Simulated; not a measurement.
# CsGeBr3: energies, forces and stress near the listed structure, part 2 of 2

Aim: see how energy, forces, stress and gap of CsGeBr3 answer to moves of single atoms, further strains and shifts, distortions that keep the symmetry, other functionals. Nothing is relaxed unless a step says so.

DFT PBE, scalar-relativistic, plane waves, PAW. The steps go on from the part before.

### 6 A single atom displaced

The change: atom 5 (Br) moved by 0.09 Å.

Input file input.yaml:

```yaml
crystal:
  lattice:
    - [3.9692828316, 2.2916665113, 3.3349688208]
    - [-3.9692828316, 2.2916665113, 3.3349688208]
    - [0.0, -4.5833330226, 3.3349688208]
  atoms:
    - { symbol: Cs, position: [0.00130404, 0.00130404, 0.00130404] }
    - { symbol: Ge, position: [0.47708291, 0.47708291, 0.47708291] }
    - { symbol: Br, position: [0.02866813, 0.50547246, 0.50547246] }
    - { symbol: Br, position: [0.50547246, 0.50547246, 0.02866813] }
    - { symbol: Br, position: [0.512017915, 0.035213585, 0.49238155] }
basis:
  ecutwfc: 420
kpoints:
  mp_grid: { grid: [6, 6, 6] }
hamiltonian:
  xc: pbe
scf:
  occupations: { method: gaussian, width: 0.02 }
output:
  forces: true
  stress: true
  eigenvalues: true
```

Log, shortened:

```text
Warning: RAYON_NUM_THREADS=1 ignored (pool sized by the plan → 1); use --threads N
[...]
Pseudopotentials: kind: paw
Pseudopotential: Cs, paw, valence charge 9, recommended cutoff 420 eV (normal), Cs.paw
Pseudopotential: Ge, paw, valence charge 14, recommended cutoff 420 eV (normal), Ge.paw
Pseudopotential: Br, paw, valence charge 7, recommended cutoff 420 eV (normal), Br.paw
Functional definition: PBE
[...]
Crystal: 5 atoms, lattice volume = 182.015 Å³
Basis set: ecut = 420 eV, 3569 PW (Γ), exchange–correlation on 80×80×80 points (8 copies of the dense FFT grid, shifted against one another)
Bands: 27, of which v1, the nominal top of the filled ones, is band 22 counted from 1 (21 counted from 0)
Symmetry: 1 space group operations
Space group: P1 (ITA 1), of the structure as read, at distance tolerance 5.7e-5 Å
k-points: 112 of 216 (time reversal used)
[...]
SCF iter   1: F=—  HF=-18320.955211 eV  |F-HF|=—  |Δ(HF+E_count)|=         —  Δρ=9.19e-4  dr2=2.52e-3  ethr=1.77e-3  ⟨swp⟩=8.3  Hψ=15284  notcnv=0
[...]
SCF iter   6: F=-18320.954237 eV  HF=-18320.954237 eV  |F-HF|=5.09e-8  |Δ(HF+E_count)|=   4.82e-7  Δρ=3.50e-6  dr2=3.05e-8  ethr=2.27e-10  ⟨swp⟩=6.7  Hψ=13647  notcnv=0
[...]
SCF converged after 6 iterations
Free energy (F): -18320.954237 eV
[...]
E sigma→0 (E₀):  -18320.954237 eV
Fermi energy:    4.655231 eV
[...]
--- Forces (eV/Å), atoms counted from 1 ---
  atom   1  Cs     0.00557008     0.01306437    -0.00508867
  atom   2  Ge    -0.06941743     0.07240398     0.29247670
  atom   3  Br    -0.11607948    -0.06986096    -0.06953425
  atom   4  Br    -0.02631295     0.17488429    -0.07778073
  atom   5  Br     0.20623680    -0.19048838    -0.14004260
[...]
--- Stress (GPa, compression-positive) ---
        1.070214      -0.124218      -0.076963
       -0.124218       1.083345       0.083653
       -0.076963       0.083653       0.971990
  P = ⅓ Tr σ = 1.0418 GPa (10.418 kbar)
--- Band table (eV; the first three rows and the last of 112) ---
[... band rows left out ...]
[...]
```

Run time: 39 s. Hardware: 1 thread of an Arm CPU, shared host; peak memory 0.66 GiB.

### 7 Another functional, on a distorted cell: LDA

The change: strain xx, yy, zz, yz, xz, xy = -3.4, -3.4, -4.9, +0.0, +0.0, +0.0 %; atoms moved by 0.10 Å root mean square, at most 0.18 Å.

Input file input.yaml:

```yaml
crystal:
  lattice:
    - [3.8326204237, 2.2127644333, 3.170121312]
    - [-3.8326204237, 2.2127644333, 3.170121312]
    - [0.0, -4.4255288666, 3.170121312]
  atoms:
    - { symbol: Cs, position: [0.0189898291, 0.0189898291, 0.0189898291] }
    - { symbol: Ge, position: [0.4800650993, 0.4800650993, 0.4800650993] }
    - { symbol: Br, position: [0.0167769527, 0.5010840594, 0.5010840594] }
    - { symbol: Br, position: [0.5010840594, 0.5010840594, 0.0167769527] }
    - { symbol: Br, position: [0.5010840594, 0.0167769527, 0.5010840594] }
basis:
  ecutwfc: 420
kpoints:
  mp_grid: { grid: [6, 6, 6] }
hamiltonian:
  xc: lda
scf:
  occupations: { method: gaussian, width: 0.02 }
output:
  forces: true
  stress: true
  eigenvalues: true
```

Log, shortened:

```text
Warning: RAYON_NUM_THREADS=1 ignored (pool sized by the plan → 1); use --threads N
[...]
[... 4 set-up lines as earlier in the session ...]
Functional definition: SPW92
[...]
Crystal: 5 atoms, lattice volume = 161.309 Å³
Basis set: ecut = 420 eV, 3137 PW (Γ)
Bands: 27, of which v1, the nominal top of the filled ones, is band 22 counted from 1 (21 counted from 0)
[... 1 set-up line as earlier in the session ...]
Space group: R3m (ITA 160), of the structure as read, at distance tolerance 5.4e-5 Å
k-points: 32 of 216 (time reversal used)
[...]
SCF iter   1: F=—  HF=-17807.734515 eV  |F-HF|=—  |Δ(HF+E_count)|=         —  Δρ=3.83e-3  dr2=1.46e-2  ethr=1.77e-3  ⟨swp⟩=8.4  Hψ=4522  notcnv=0
[...]
SCF iter   7: F=-17807.728559 eV  HF=-17807.728559 eV  |F-HF|=8.80e-10  |Δ(HF+E_count)|=   2.00e-7  Δρ=3.93e-6  dr2=4.08e-8  ethr=2.27e-10  ⟨swp⟩=9.0  Hψ=4668  notcnv=0
[...]
SCF converged after 7 iterations
Free energy (F): -17807.728559 eV
[...]
E sigma→0 (E₀):  -17807.728559 eV
Fermi energy:    5.576051 eV
[...]
--- Forces (eV/Å), atoms counted from 1 ---
  atom   1  Cs    -0.00000000    -0.00000000    -0.10237824
  atom   2  Ge    -0.00000000     0.00000000     0.29439143
  atom   3  Br    -0.15409342    -0.08896588    -0.06401368
  atom   4  Br     0.00000000     0.17793176    -0.06401368
  atom   5  Br     0.15409342    -0.08896588    -0.06401368
[...]
--- Stress (GPa, compression-positive) ---
        0.089796       0.000000       0.000000
       -0.000000       0.089796      -0.000000
        0.000000      -0.000000       0.152330
  P = ⅓ Tr σ = 0.1106 GPa (1.106 kbar)
--- Band table (eV; the first three rows and the last of 32) ---
[... band rows left out ...]
[...]
```

It took 13 s on 1 thread of an Arm CPU, shared host; peak memory 0.4 GiB.

### 8 A distortion of lower symmetry

Against the listed cell: strain xx, yy, zz, yz, xz, xy = +1.0, +1.0, -2.0, +0.0, +0.0, +0.0 %; atoms moved by 0.10 Å root mean square, at most 0.14 Å.

Input file input.yaml:

```yaml
crystal:
  lattice:
    - [4.0092932025, 2.3147665097, 3.2685362419]
    - [-4.0092932025, 2.3147665097, 3.2685362419]
    - [0.0, -4.6295330195, 3.2685362419]
  atoms:
    - { symbol: Cs, position: [0.0151987243, 0.0151987243, 0.0151987243] }
    - { symbol: Ge, position: [0.4843072471, 0.4843072471, 0.4843072471] }
    - { symbol: Br, position: [0.0197914787, 0.5066568055, 0.4920457443] }
    - { symbol: Br, position: [0.5066568055, 0.4920457443, 0.0197914787] }
    - { symbol: Br, position: [0.4920457443, 0.0197914787, 0.5066568055] }
basis:
  ecutwfc: 420
kpoints:
  mp_grid: { grid: [6, 6, 6] }
hamiltonian:
  xc: pbe
scf:
  occupations: { method: gaussian, width: 0.02 }
output:
  forces: true
  stress: true
  eigenvalues: true
```

Log, shortened:

```text
Warning: RAYON_NUM_THREADS=1 ignored (pool sized by the plan → 1); use --threads N
[...]
[... 5 set-up lines as earlier in the session ...]
[...]
Crystal: 5 atoms, lattice volume = 182.003 Å³
Basis set: ecut = 420 eV, 3575 PW (Γ), exchange–correlation on 80×80×80 points (8 copies of the dense FFT grid, shifted against one another)
Bands: 27, of which v1, the nominal top of the filled ones, is band 22 counted from 1 (21 counted from 0)
[... 1 set-up line as earlier in the session ...]
Space group: R3 (ITA 146), of the structure as read, at distance tolerance 5.7e-5 Å
k-points: 40 of 216 (time reversal used)
[...]
SCF iter   1: F=—  HF=-18320.949582 eV  |F-HF|=—  |Δ(HF+E_count)|=         —  Δρ=1.06e-3  dr2=4.30e-3  ethr=1.77e-3  ⟨swp⟩=8.6  Hψ=5460  notcnv=0
[...]
SCF iter   6: F=-18320.948144 eV  HF=-18320.948144 eV  |F-HF|=2.59e-8  |Δ(HF+E_count)|=   2.69e-7  Δρ=3.99e-6  dr2=3.19e-8  ethr=2.27e-10  ⟨swp⟩=4.0  Hψ=5054  notcnv=0
[...]
SCF converged after 6 iterations
Free energy (F): -18320.948144 eV
[...]
E sigma→0 (E₀):  -18320.948144 eV
Fermi energy:    4.368905 eV
[...]
--- Forces (eV/Å), atoms counted from 1 ---
  atom   1  Cs     0.00000000     0.00000000    -0.07176668
  atom   2  Ge    -0.00000000     0.00000000    -0.22918205
  atom   3  Br     0.06749889     0.00022754     0.10030649
  atom   4  Br    -0.03355240    -0.05856952     0.10030649
  atom   5  Br    -0.03394650     0.05834199     0.10030649
[...]
--- Stress (GPa, compression-positive) ---
        0.021091       0.000000       0.000000
       -0.000000       0.021091      -0.000000
        0.000000      -0.000000       0.264669
  P = ⅓ Tr σ = 0.1023 GPa (1.023 kbar)
--- Band table (eV; the first three rows and the last of 40) ---
[... band rows left out ...]
[...]
```

Run time: 14 s. Hardware: 1 thread of an Arm CPU, shared host; peak memory 0.45 GiB.

### 9 All points side by side

The summary covers parts 1 to 2.

```
step                                             case  energy (meV/atom)  pressure (GPa)  largest force (eV/Å)  gap on the mesh (eV)
                             listed cell, run earlier                  0             0.9                  0.22                  1.21
   2                  a change within the space group               +0.1            -0.6                  0.18                  1.61
   3                       a change within a subgroup              +20.6             1.9                  0.41                  0.68
   4  another functional, on a distorted cell: r2SCAN                n/a             2.1                  0.50                  1.21
   5                  a change within the space group              +37.7             2.8                  0.37                  0.61
   6                          a single atom displaced               +2.3             1.0                  0.31                  1.27
   7     another functional, on a distorted cell: LDA                n/a             0.1                  0.29                  0.57
   8                   a distortion of lower symmetry               +3.5             0.1                  0.23                  1.15
```

Energies are counted from the listed cell, with the smearing taken to zero. Other atoms or functionals have another zero of energy (n/a). 

What this shows: At the listed geometry the pressure is 0.9 GPa and the largest force 0.22 eV/Å: not this functional's equilibrium. The lowest comparable point ties with the listed cell within 3 meV/atom. The costliest is step 5, at 38 meV/atom. Among the distorted cells of the listed formula and level the largest force, 0.41 eV/Å, acts on Ge2 in step 3. Among the distorted cells of the listed formula and level the gap runs from 0.61 eV to 1.61 eV.

These are semilocal Kohn-Sham gaps, which aren't the measured quantity. Such gaps usually fall short of the measured ones.
